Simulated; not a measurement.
# LiTbH4: a trial structure relaxed

Where does this trial cell of LiTbH4 go when cell and atoms are let free?

Method: DFT PBE, scalar-relativistic, plane waves, PAW; 4f electrons in the core of a trivalent norm-conserving potential.

1 further run of the same task is left out (it didn't finish). Runs told in other sessions of the task aren't counted.

## (1) The starting structure

It takes space group F-43m (No. 216, cubic). Conventional cell: a = 6.278 Å, b = 6.278 Å, c = 6.278 Å, α = 90.00°, β = 90.00°, γ = 90.00°. Li (site symmetry -43m) has 12 H at 2.60 Å and 4 Tb at 2.72 Å in its first shell of neighbours. Tb (site symmetry -43m) is surrounded by 12 H at 2.61 Å and 4 Li at 2.72 Å. H (site symmetry 3m) has 6 H at 2.20 to 2.24 Å and 3 Li at 2.60 Å and 3 Tb at 2.61 Å in its first shell of neighbours.

Coordinates:

```cif
data_structure
_symmetry_space_group_name_H-M 'F-43m'
_symmetry_Int_Tables_number 216
_cell_length_a 6.2784
_cell_length_b 6.2784
_cell_length_c 6.2784
_cell_angle_alpha 90.000
_cell_angle_beta 90.000
_cell_angle_gamma 90.000
_cell_volume 247.48
loop_
_atom_site_label
_atom_site_type_symbol
_atom_site_symmetry_multiplicity
_atom_site_Wyckoff_symbol
_atom_site_fract_x
_atom_site_fract_y
_atom_site_fract_z
_atom_site_occupancy
Li1 Li 4 c 0.25000 0.25000 0.25000 1
Tb1 Tb 4 a 0.00000 0.00000 0.00000 1
H1 H 16 e 0.87620 0.37620 0.12380 1
```

The cell is invented: species swapped into a database cell of TbCu4Au (F-43m, No. 216), with H on the Cu sites and Li on the Au sites. The dimensions are guesses.

## (2) Probe: one point on a coarse mesh

The input, input.yaml:

```yaml
crystal:
  lattice:
    - [0.0, 3.13919508, 3.13919508]
    - [3.13919508, 0.0, 3.13919508]
    - [3.13919508, 3.13919508, 0.0]
  atoms:
    - { symbol: Li, position: [0.75, 0.75, 0.75] }
    - { symbol: Tb, position: [0.0, 0.0, 0.0] }
    - { symbol: H, position: [0.87140182, 0.37619939, 0.37619939] }
    - { symbol: H, position: [0.37619939, 0.37619939, 0.37619939] }
    - { symbol: H, position: [0.37619939, 0.87140182, 0.37619939] }
    - { symbol: H, position: [0.37619939, 0.37619939, 0.87140182] }
basis:
  ecutwfc: 690
kpoints:
  mp_grid: { grid: [6, 6, 6] }
hamiltonian:
  xc: pbe
  pseudopotentials:
    kind: paw
    paw: { Tb: "pseudopotentials/pbe/nc/lanthanide_3plus/Tb.nc.paw" }
scf:
  occupations: { method: gaussian, width: 0.1 }
  lower_state_search: "off"
output:
  forces: true
  stress: true
  eigenvalues: true
```

Run with:

```console
dft run input.yaml --threads 1 --pin off --max-ram 2560MiB --backend cpu --events-out ev --progress --plain --runs-dir out
```

The log of the run (excerpt; [...] marks lines left out):

```text
Warning: RAYON_NUM_THREADS=1 ignored (pool sized by the plan → 1); use --threads N
Tb: read from a norm-conserving record beside PAW files; such a site has no one-centre terms, and under a hybrid no exact exchange with its core (scaled_semilocal), whatever hamiltonian.pseudopotentials.frozen_core_exchange says
[...]
Pseudopotentials: kind: paw
Pseudopotential: Li, paw, valence charge 3, recommended cutoff 420 eV (normal), Li.paw
Pseudopotential: Tb, nc, valence charge 11, recommended cutoff 680.284656 eV (normal), <dir>
Pseudopotential: H, paw, valence charge 1, recommended cutoff 420 eV (normal), H.paw
Functional definition: PBE
[...]
Crystal: 6 atoms, lattice volume = 61.871 Å³
Basis set: ecut = 690 eV, 2637 PW (Γ), exchange–correlation on 80×80×80 points (8 copies of the dense FFT grid, shifted against one another)
Bands: 15, of which v1, the nominal top of the filled ones, is band 9 counted from 1 (8 counted from 0)
Symmetry: 24 space group operations
Space group: F-43m (ITA 216), of the structure as read, at distance tolerance 4.0e-5 Å
k-points: 16 of 216 (time reversal used)
[...]
SCF iter   1: F=—  HF=-1427.586447 eV  |F-HF|=—  |Δ(HF+E_count)|=         —  Δρ=5.17e-2  dr2=2.69e0  ethr=3.10e-3  ⟨swp⟩=5.9  Hψ=1372  notcnv=0
[...]
SCF iter   8: F=-1426.793693 eV  HF=-1426.793693 eV  |F-HF|=1.41e-9  |Δ(HF+E_count)|=   3.98e-8  Δρ=1.23e-6  dr2=1.91e-9  ethr=5.56e-10  ⟨swp⟩=8.4  Hψ=1012  notcnv=0
[...]
SCF converged after 8 iterations
Free energy (F): -1426.793693 eV
[...]
E sigma→0 (E₀):  -1426.793693 eV
Entropy (-TS):   -0.000000 eV (-0.000 meV/atom)
Fermi energy:    5.418086 eV
[...]
--- Forces (eV/Å), atoms counted from 1 ---
  atom   1  Li    -0.00000000     0.00000000    -0.00000000
  atom   2  Tb     0.00000000    -0.00000000     0.00000000
  atom   3  H     -0.07220970     0.07220970     0.07220970
  atom   4  H     -0.07220970    -0.07220970    -0.07220970
  atom   5  H      0.07220970    -0.07220970     0.07220970
  atom   6  H      0.07220970     0.07220970    -0.07220970
[...]
--- Stress (GPa, compression-positive) ---
       -7.681919      -0.000000      -0.000000
        0.000000      -7.681919       0.000000
       -0.000000       0.000000      -7.681919
  P = ⅓ Tr σ = -7.6819 GPa (-76.819 kbar)
--- Band table (eV; the first three rows and the last of 16) ---
  k-point 0: bands = ["-41.6326", "-40.5033", "-17.1509", "-17.1509", "-17.1509", "-1.5512", "4.8385", "4.8385", "4.8385", "7.9238", "7.9238", "8.0507", "8.0507", "8.0507"]
[...]
```

It took 2.7 s on 1 thread of Arm Neoverse V2, shared host; peak memory 0.28 GiB.

Read-out: pressure -7.7 GPa, largest force 0.13 eV/Å, gap on this mesh 0.64 eV. A cheap, loose relaxation comes first.

## (3) Coarse relaxation

input.yaml: that of step 2 with these lines changed.

```diff
@@ -28 +28,6 @@
   eigenvalues: true
+relax:
+  adjacent_minimum: "off"
+  f_tol: 0.04
+  max_steps: 70
+  cell: { stress_tol: 0.4 }
```

Run with:

```console
dft run input.yaml --threads 1 --pin off --max-ram 2560MiB --backend cpu --events-out ev --progress --plain --runs-dir out
```

The log of the run:

```text
Warning: RAYON_NUM_THREADS=1 ignored (pool sized by the plan → 1); use --threads N
Tb: read from a norm-conserving record beside PAW files; such a site has no one-centre terms, and under a hybrid no exact exchange with its core (scaled_semilocal), whatever hamiltonian.pseudopotentials.frozen_core_exchange says
Engine: dft, aarch64-unknown-linux-gnu
[... 5 set-up lines as earlier in the session ...]
  parameter kappa = 0.804
  parameter beta = 0.06672455060314922
  exchange = pbe_x(kappa = kappa, mu = beta*pi^2/3)
  correlation = pbe_c(beta = beta)
Crystal: 6 atoms, lattice volume = 61.871 Å³
Basis set: ecut = 690 eV, 2637 PW (Γ), exchange–correlation on 80×80×80 points (8 copies of the dense FFT grid, shifted against one another)
Bands: 15, of which v1, the nominal top of the filled ones, is band 9 counted from 1 (8 counted from 0)
[... 2 set-up lines as earlier in the session ...]
k-points: 16 of 216 (time reversal used)
Non-local potential: Li, projectors of the file, l = 0: 3, l = 1: 2, l = 2: 1
Non-local potential: Tb, projectors of the file, l = 0: 2, l = 1: 2, l = 2: 2, l = 3: 1
Non-local potential: H, projectors of the file, l = 0: 2, l = 1: 1
PAW form: soft (Blöchl's): semilocal exchange-correlation on the pseudo side does not see the compensation charge
PAW one-centre angular grid: Li, 110 points (default); XC on 64 Gauss nodes
PAW one-centre angular grid: H, 110 points (default); XC on 64 Gauss nodes
Initial density: superposition of atomic densities (chi_scale 0.1, normalization cell, long waves kept (reshape's long-wave potential 0.02 eV rms))
Initial wavefunctions: pseudopotential atomic-orbital guess
Functional: x = pbe(κ = 0.804, μ = 0.2195149727645171), c = pbe(β = 0.06672455060314922)
SCF iter   1: F=—  HF=-1427.586447 eV  |F-HF|=—  |Δ(HF+E_count)|=         —  Δρ=5.17e-2  dr2=2.69e0  ethr=3.10e-3  ⟨swp⟩=5.9  Hψ=1372  notcnv=0
preconditioner: auto → none  [insulator: Δε(μ)=1.487 eV  Ē_g=6.946 eV  σ=0.100 eV  W_gap=1.00  n_scr=14 (ndim 8)  ℏωp=13.4 eV  f_vac=0.000  D(μ)=0.00/eV (n_scr^D=0)  ε∞_Penn≈4.7]
SCF iter   2: F=—  HF=-1426.832183 eV  |F-HF|=—  |Δ(HF+E_count)|=   7.54e-1  Δρ=1.33e-2  dr2=1.57e-1  ethr=3.10e-3  ⟨swp⟩=3.3  Hψ=637  notcnv=0  defer=23
SCF iter   3: F=—  HF=-1426.790838 eV  |F-HF|=—  |Δ(HF+E_count)|=   4.13e-2  Δρ=4.77e-3  dr2=1.05e-2  ethr=8.71e-4  ⟨swp⟩=2.8  Hψ=370  notcnv=0  defer=23
SCF iter   4: F=—  HF=-1426.793991 eV  |F-HF|=—  |Δ(HF+E_count)|=   3.15e-3  Δρ=1.00e-3  dr2=1.10e-3  ethr=5.85e-5  ⟨swp⟩=2.2  Hψ=284  notcnv=0  defer=23
SCF iter   5: F=—  HF=-1426.793694 eV  |F-HF|=—  |Δ(HF+E_count)|=   2.97e-4  Δρ=1.12e-4  dr2=1.14e-5  ethr=6.12e-6  ⟨swp⟩=2.4  Hψ=283  notcnv=0  defer=23
SCF iter   6: F=—  HF=-1426.793694 eV  |F-HF|=—  |Δ(HF+E_count)|=   8.51e-7  Δρ=4.17e-5  dr2=1.37e-6  ethr=6.35e-8  ⟨swp⟩=2.8  Hψ=372  notcnv=0  defer=23
SCF iter   7: F=—  HF=-1426.793693 eV  |F-HF|=—  |Δ(HF+E_count)|=   2.62e-7  Δρ=1.53e-5  dr2=1.98e-7  ethr=7.63e-9  ⟨swp⟩=2.1  Hψ=262  notcnv=0  defer=23
SCF iter   8: F=-1426.793693 eV  HF=-1426.793693 eV  |F-HF|=1.29e-9  |Δ(HF+E_count)|=   4.26e-8  Δρ=1.15e-6  dr2=1.72e-9  ethr=5.56e-10  ⟨swp⟩=10.9  Hψ=1131  notcnv=0
SCF 1 converged in 8 iterations: F = -1426.793693 eV  dr2 = 1.72e-9
relax step   1: F+E_penalty+E_count = -1426.79369324 eV  Δ(F+E_penalty+E_count) = +0.000e0 eV  max|allowed force component| = 7.221e-2 eV/Å  Δτ_max = 0.0000 Å  P = -7.682 GPa  Ω = 61.871 Å³  (8 SCF iters, dr2 threshold 1.00e-7 eV, accepted)
Crystal: 6 atoms, lattice volume = 53.256 Å³
Basis set: ecut = 690 eV, 2133 PW (Γ), exchange–correlation on 80×80×80 points (8 copies of the dense FFT grid, shifted against one another)
Initial density: handed on by an earlier stage of this run
Initial wavefunctions: those handed on with the density
iter 1 solved again at ethr=1.54e-4 eV; its pass at ethr=3.10e-3 eV (dr2=2.78e-2 eV) is discarded
SCF iter   1: F=—  HF=-1427.059565 eV  |F-HF|=—  |Δ(HF+E_count)|=         —  Δρ=7.58e-3  dr2=2.80e-2  ethr=1.54e-4  ⟨swp⟩=1.7  Hψ=1727  notcnv=0
preconditioner: auto → none  [insulator: Δε(μ)=0.676 eV  Ē_g=7.026 eV  σ=0.100 eV  W_gap=1.00  n_scr=14 (ndim 8)  ℏωp=14.4 eV  f_vac=0.000  D(μ)=0.00/eV (n_scr^D=0)  ε∞_Penn≈5.2]
SCF iter   2: F=—  HF=-1427.053103 eV  |F-HF|=—  |Δ(HF+E_count)|=   6.46e-3  Δρ=1.92e-3  dr2=1.95e-3  ethr=1.54e-4  ⟨swp⟩=2.2  Hψ=298  notcnv=0
SCF iter   3: F=—  HF=-1427.052736 eV  |F-HF|=—  |Δ(HF+E_count)|=   3.67e-4  Δρ=1.09e-3  dr2=3.97e-4  ethr=1.08e-5  ⟨swp⟩=2.5  Hψ=335  notcnv=0
SCF iter   4: F=—  HF=-1427.052719 eV  |F-HF|=—  |Δ(HF+E_count)|=   1.65e-5  Δρ=1.17e-4  dr2=5.26e-6  ethr=2.21e-6  ⟨swp⟩=1.8  Hψ=341  notcnv=0
SCF iter   5: F=-1427.052722 eV  HF=-1427.052721 eV  |F-HF|=3.23e-8  |Δ(HF+E_count)|=   2.07e-6  Δρ=1.44e-5  dr2=3.91e-8  ethr=3.33e-9  ⟨swp⟩=7.0  Hψ=1230  notcnv=0
SCF 2 converged in 5 iterations: F = -1427.052722 eV  dr2 = 3.91e-8
relax step   2: F+E_penalty+E_count = -1427.05272150 eV  Δ(F+E_penalty+E_count) = -2.590e-1 eV  max|allowed force component| = 1.065e-4 eV/Å  Δτ_max = 0.0308 Å  P = -0.804 GPa  Ω = 53.256 Å³  energy of the carried Pulay correction = +4.011e-4 eV  (5 SCF iters, dr2 threshold 6.00e-7 eV, accepted)
Crystal: 6 atoms, lattice volume = 52.392 Å³
Basis set: ecut = 690 eV, 2109 PW (Γ), exchange–correlation on 80×80×80 points (8 copies of the dense FFT grid, shifted against one another)
iter 1 solved again at ethr=2.29e-6 eV; its pass at ethr=3.10e-3 eV (dr2=4.12e-4 eV) is discarded
SCF iter   1: F=—  HF=-1427.054552 eV  |F-HF|=—  |Δ(HF+E_count)|=         —  Δρ=9.22e-4  dr2=4.05e-4  ethr=2.29e-6  ⟨swp⟩=2.1  Hψ=1611  notcnv=0
preconditioner: auto → none  [insulator: Δε(μ)=0.612 eV  Ē_g=7.079 eV  σ=0.100 eV  W_gap=1.00  n_scr=14 (ndim 8)  ℏωp=14.5 eV  f_vac=0.000  D(μ)=0.00/eV (n_scr^D=0)  ε∞_Penn≈5.2]
SCF iter   2: F=—  HF=-1427.054467 eV  |F-HF|=—  |Δ(HF+E_count)|=   8.57e-5  Δρ=2.21e-4  dr2=2.73e-5  ethr=2.25e-6  ⟨swp⟩=2.1  Hψ=288  notcnv=0
SCF iter   3: F=—  HF=-1427.054463 eV  |F-HF|=—  |Δ(HF+E_count)|=   3.91e-6  Δρ=1.32e-4  dr2=5.94e-6  ethr=1.52e-7  ⟨swp⟩=2.4  Hψ=357  notcnv=0
SCF iter   4: F=-1427.054463 eV  HF=-1427.054463 eV  |F-HF|=2.03e-8  |Δ(HF+E_count)|=   2.89e-8  Δρ=8.85e-6  dr2=2.48e-8  ethr=3.33e-9  ⟨swp⟩=4.8  Hψ=1143  notcnv=0
SCF 3 converged in 4 iterations: F = -1427.054463 eV  dr2 = 2.48e-8
relax step   3: F+E_penalty+E_count = -1427.05446284 eV  Δ(F+E_penalty+E_count) = -1.741e-3 eV  max|allowed force component| = 1.492e-3 eV/Å  Δτ_max = 0.0011 Å  P = +0.189 GPa  Ω = 52.392 Å³  energy of the carried Pulay correction = +4.447e-4 eV  (4 SCF iters, dr2 threshold 6.00e-7 eV, accepted)
Basis set: ecut = 690 eV, 2109 PW (Γ), exchange–correlation on 72×72×72 points (8 copies of the dense FFT grid, shifted against one another)
Initial wavefunctions: pseudopotential atomic-orbital guess (no wavefunctions were taken with the density)
iter 1 solved again at ethr=4.91e-8 eV; its pass at ethr=3.10e-3 eV (dr2=8.84e-6 eV) is discarded
SCF iter   1: F=—  HF=-1427.054206 eV  |F-HF|=—  |Δ(HF+E_count)|=         —  Δρ=3.90e-5  dr2=6.46e-8  ethr=4.91e-8  ⟨swp⟩=4.4  Hψ=2228  notcnv=0
preconditioner: auto → none  [insulator: Δε(μ)=0.604 eV  Ē_g=7.073 eV  σ=0.100 eV  W_gap=1.00  n_scr=14 (ndim 8)  ℏωp=14.5 eV  f_vac=0.000  D(μ)=0.00/eV (n_scr^D=0)  ε∞_Penn≈5.2]
SCF iter   2: F=—  HF=-1427.054208 eV  |F-HF|=—  |Δ(HF+E_count)|=   1.45e-6  Δρ=1.97e-5  dr2=1.67e-8  ethr=3.59e-10  ⟨swp⟩=2.2  Hψ=388  notcnv=0
SCF iter   3: F=-1427.054208 eV  HF=-1427.054208 eV  |F-HF|=4.27e-11  |Δ(HF+E_count)|=   3.57e-7  Δρ=4.85e-7  dr2=1.23e-10  ethr=2.13e-11  ⟨swp⟩=4.9  Hψ=1193  notcnv=0
SCF 4 converged in 3 iterations: F = -1427.054208 eV  dr2 = 1.23e-10
relax step   4: F+E_penalty+E_count = -1427.05420808 eV  Δ(F+E_penalty+E_count) = +2.548e-4 eV  max|allowed force component| = 1.510e-3 eV/Å  Δτ_max = 0.0000 Å  P = +0.186 GPa  Ω = 52.392 Å³  stress off target by 1.86e-1 GPa  SCF on the basis re-selected at this cell (its energy is not comparable with the rows above)  (3 SCF iters)
basis re-selected at this cell: Δ(F+E_penalty+E_count) = +2.548e-4 eV, ΔP = -0.003 GPa vs the last step (what re-selecting the basis moved, of the pressure what is left beyond the Pulay correction that the steps carried, after the strain that the cell walked since its last selection, with what the two solves' SCF thresholds leave and, on support functions, any second-order correction that the steps lacked; it is no measure of the basis error at this ecutwfc). The dense FFT grid was sized anew with the basis: this SCF ran on 36×36×36 points, the steps before it on 40×40×40, so part of this shift can come from that change (see relax.cell in the input reference). This SCF's stress stands 1.86e-1 GPa from its target on what of the cell is left free (relax.cell.stress_tol is 4.00e-1 GPa) and its largest allowed force component is 1.51e-3 eV/Å (relax.f_tol is 4.00e-2 eV/Å): within both
SCF converged after 3 iterations
Free energy (F): -1427.054208 eV
Harris-Foulkes:  -1427.054208 eV  (|F-HF|=4.27e-11)
Internal energy: -1427.054208 eV  (E = F + TS)
E sigma→0 (E₀):  -1427.054208 eV
Entropy (-TS):   -0.000000 eV (-0.000 meV/atom)
Fermi energy:    7.055394 eV
--- Per-component energies (eV) ---
  E_band       = -214.953677
  E_kinetic    = 355.294456
  E_local      = -684.504921  (includes V_loc(G=0)·N_el)
  E_nonlocal   = 3.668868
  E_hartree    = 191.798131
  E_xc         = -340.261957
  E_vxc        = -258.160690  (∫ρ·V_xc dr)
  E_paw        = -22.795990  (= ΣΔE_a)
  E_vpaw       = -14.847652  (= ΣTr[D̂ρ^β])
  E_aug_tail   = -0.000028  (compensation charges beyond the density's cutoff)
  E_ewald      = -930.252767
  E_smearing   = -0.000000  (= −TS)
  E_closure    = -0.000000  (closes the sum)
  Σ components = -1427.054208   (vs F -1427.054208, Δ=0.00e0)
--- Forces (eV/Å), atoms counted from 1 ---
  atom   1  Li     0.00000000     0.00000000     0.00000000
  atom   2  Tb     0.00000000    -0.00000000    -0.00000000
  atom   3  H      0.00151018    -0.00151018    -0.00151018
  atom   4  H      0.00151018     0.00151018     0.00151018
  atom   5  H     -0.00151018     0.00151018    -0.00151018
  atom   6  H     -0.00151018    -0.00151018     0.00151018
  max |Σ_I F_I| component: 1.97e-17 eV/Å
--- Stress (GPa, compression-positive) ---
        0.186360      -0.000000      -0.000000
       -0.000000       0.186360      -0.000000
       -0.000000      -0.000000       0.186360
  P = ⅓ Tr σ = 0.1864 GPa (1.864 kbar)
--- Band table (eV; the first three rows and the last of 16) ---
  k-point 0: bands = ["-40.1578", "-38.4018", "-15.1163", "-15.1163", "-15.1163", "-0.7967", "6.1749", "6.1749", "6.1749", "9.7246", "9.7246", "9.9368", "9.9368", "9.9368", "13.6688"]
  k-point 1: bands = ["-40.1551", "-38.4033", "-15.1625", "-15.1228", "-15.1228", "-0.4282", "5.5309", "6.1694", "6.1694", "8.7144", "8.7144", "10.0806", "11.7810", "11.7810", "13.8347"]
  k-point 2: bands = ["-40.1498", "-38.4062", "-15.2531", "-15.1357", "-15.1357", "0.5451", "4.1975", "5.8612", "5.8612", "9.2016", "9.2016", "10.4220", "12.5075", "12.9486", "12.9486"]
  k-point 15: bands = ["-40.1437", "-38.4096", "-15.2580", "-15.2052", "-15.1912", "2.0885", "2.7028", "5.4859", "6.5328", "8.3798", "10.3779", "10.9521", "11.0030", "12.6289", "14.2107"]
--- Relaxed structure (3 steps of the walk, 3 accepted, 1 SCFs on fresh bases) ---
  F+E_penalty+E_count = -1427.05420808 eV   max|allowed force component| = 1.510e-3 eV/Å   (the final SCF, on the basis selected at the relaxed cell)
  cell:  # Å, volume = 52.3921 Å³
    - [8.152595252632945e-34, 2.9699230886400354, 2.9699230886400354]
    - [2.9699230886400354, 1.5110962685055986e-33, 2.9699230886400354]
    - [2.9699230886400354, 2.9699230886400354, 3.85496740363757e-33]
  atoms:
    - { symbol: Li, position: [0.75, 0.75, 0.75] }
    - { symbol: Tb, position: [3.681459937291293e-17, 3.70045560910112e-17, 3.7010312355196016e-17] }
    - { symbol: H, position: [0.8795993877506685, 0.37346687074977725, 0.37346687074977714] }
    - { symbol: H, position: [0.37346687074977725, 0.37346687074977725, 0.37346687074977725] }
    - { symbol: H, position: [0.37346687074977725, 0.8795993877506685, 0.37346687074977714] }
    - { symbol: H, position: [0.37346687074977725, 0.37346687074977725, 0.8795993877506685] }
```

It took 12 s on 1 thread of Arm Neoverse V2, shared host; peak memory 0.34 GiB.

Relaxation path:

```csv
step,E - E(step 1) (eV/cell),largest force component (eV/Å),pressure (GPa),volume (Å³)
1,0.0000,0.0722,-7.68,61.87
2,-0.2590,0.0001,-0.80,53.26
3,-0.2608,0.0015,0.19,52.39
4,-0.2605,0.0015,0.19,52.39
```

Step 1 is the start. Step 4 repeats the geometry before it on a plane-wave basis chosen anew for that cell, so its energy need not be comparable with the rows above.

Lengths and angles in the start's conventional setting:

|  | before | after | change |
| --- | --- | --- | --- |
| a (Å) | 6.278 | 5.940 | -5.4 % |
| b (Å) | 6.278 | 5.940 | -5.4 % |
| c (Å) | 6.278 | 5.940 | -5.4 % |
| volume (Å³/atom) | 10.31 | 8.73 | -15.3 % |
| shortest distance (Å) | 2.198 | 2.074 | -5.6 % |
| space group (0.01 Å) | F-43m | F-43m | same |

The run keeps the 24 symmetry operations of the start, so it could not have lowered the symmetry.

[end of part 1 of 2]
